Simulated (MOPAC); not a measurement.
**C11H16 (pentamethylbenzene) at PM6-DH+**

Aim: a structure relaxation of C11H16 (pentamethylbenzene). 

The results are computed with MOPAC 23.2.5.

14 further runs of the same task are left out: 14 set aside as unsound or not needed.

## 1. The structure to begin with

C11H16: 27 atoms, total charge 0, spin state singlet. As SMILES, `Cc1cc(C)c(C)c(C)c1C`. All atoms were displaced at random from a relaxed shape. The run starts from this shape.

Some bond lengths: C1–C2 1.515 Å, C2–C3 1.389 Å, C3–C4 1.376 Å, C4–C5 1.497 Å, C4–C6 1.401 Å, C6–C7 1.511 Å, C6–C8 1.388 Å, C8–C9 1.527 Å, C2–C10 1.393 Å, C8–C10 1.390 Å, C10–C11 1.499 Å, C1–H12 1.075 Å, C1–H13 1.106 Å, C1–H14 1.089 Å, C3–H15 1.063 Å, C5–H16 1.113 Å. Some angles: C1–C2–C3 118.4°, C1–C2–C10 121.6°, C3–C2–C10 119.9°, C2–C3–C4 121.3°, C3–C4–C5 119.7°, C3–C4–C6 119.3°, C5–C4–C6 121.0°, C4–C6–C7 120.4°, C4–C6–C8 119.2°, C7–C6–C8 120.3°.

## 2. A structure relaxation at PM6-DH+

Contents of mol.mop:

```
PM6-DH+ MULLIK PRECISE CYCLES=300 GNORM=0.02 SINGLET DISP THREADS=1 AUX(PRECISION=6)
job C11H16
Cc1cc(C)c(C)c(C)c1C
C 0.887487 1 -2.907365 1 -0.663590 1
C 0.339918 1 -1.537362 1 -0.317194 1
C -1.035681 1 -1.389171 1 -0.190819 1
C -1.597784 1 -0.173482 1 0.126601 1
C -3.081025 1 -0.062142 1 0.294079 1
C -0.769741 1 0.946818 1 0.271331 1
C -1.354769 1 2.287528 1 0.651577 1
C 0.598244 1 0.806727 1 0.086243 1
C 1.488021 1 2.044899 1 0.163780 1
C 1.171582 1 -0.426647 1 -0.199220 1
C 2.660673 1 -0.560139 1 -0.306391 1
H 1.516246 1 -3.276776 1 0.126046 1
H 1.486342 1 -2.865135 1 -1.592824 1
H 0.073342 1 -3.608982 1 -0.837329 1
H -1.650711 1 -2.241649 1 -0.345793 1
H -3.563063 1 -1.032401 1 0.040752 1
H -3.365087 1 0.178092 1 1.302793 1
H -3.502021 1 0.700923 1 -0.370723 1
H -0.735500 1 2.786493 1 1.396449 1
H -1.424300 1 2.923073 1 -0.208814 1
H -2.357592 1 2.187027 1 1.065663 1
H 2.337759 1 1.922202 1 -0.489740 1
H 0.936230 1 2.933297 1 -0.151084 1
H 1.827588 1 2.193916 1 1.187780 1
H 2.994521 1 -0.206867 1 -1.290209 1
H 3.173063 1 0.015274 1 0.467735 1
H 2.962099 1 -1.604953 1 -0.211124 1
```

The run is started by

```sh
$ mopac mol.mop
```

Q: Predict the results. Wanted: total energy at the end; dipole moment; HOMO energy; LUMO energy; HOMO–LUMO gap; dispersion energy; heat of formation.

Computed results:

Level: PM6-DH+.

| quantity | value |
| --- | --- |
| total energy at the end | -57.53548 Eh |
| dipole moment | 0.57 D |
| HOMO energy | -8.50 eV |
| LUMO energy | 0.81 eV |
| HOMO–LUMO gap | 9.31 eV |
| dispersion energy | -13.61 kJ/mol |
| heat of formation | -21.4 kcal/mol |

What this shows: At the final geometry: Some bond lengths: C1–C2 1.497 Å, C2–C3 1.397 Å, C3–C4 1.401 Å, C4–C5 1.498 Å, C4–C6 1.407 Å, C6–C7 1.498 Å, C6–C8 1.414 Å, C8–C9 1.499 Å, C2–C10 1.412 Å, C8–C10 1.408 Å, C10–C11 1.498 Å, C1–H12 1.099 Å, C1–H13 1.099 Å, C1–H14 1.097 Å, C3–H15 1.088 Å, C5–H16 1.097 Å. Some angles: C1–C2–C3 119.2°, C1–C2–C10 121.0°, C3–C2–C10 119.8°, C2–C3–C4 121.1°, C3–C4–C5 118.6°, C3–C4–C6 119.6°, C5–C4–C6 121.8°, C4–C6–C7 121.1°, C4–C6–C8 119.6°, C7–C6–C8 119.3°. The optimisation took 258 steps and changed the energy by -0.180 eV. Mulliken charges run from -0.62 on C5 to +0.21 on H18. The measured heat of formation at 298 K is -16.1 kcal/mol (CRC Handbook of Chemistry and Physics); the method is off by -5.3 kcal/mol.

**Sources of the measured values.**

From CRC Handbook of Chemistry and Physics, for the gas at 298.15 K: heat of formation -16.1 kcal/mol.

Run time: the MOPAC run behind this (27 atoms in its input) took 1.4 s (wall time) on one thread of AMD EPYC 9R45 (Zen 5). The host was shared with other jobs, which can slow a run.
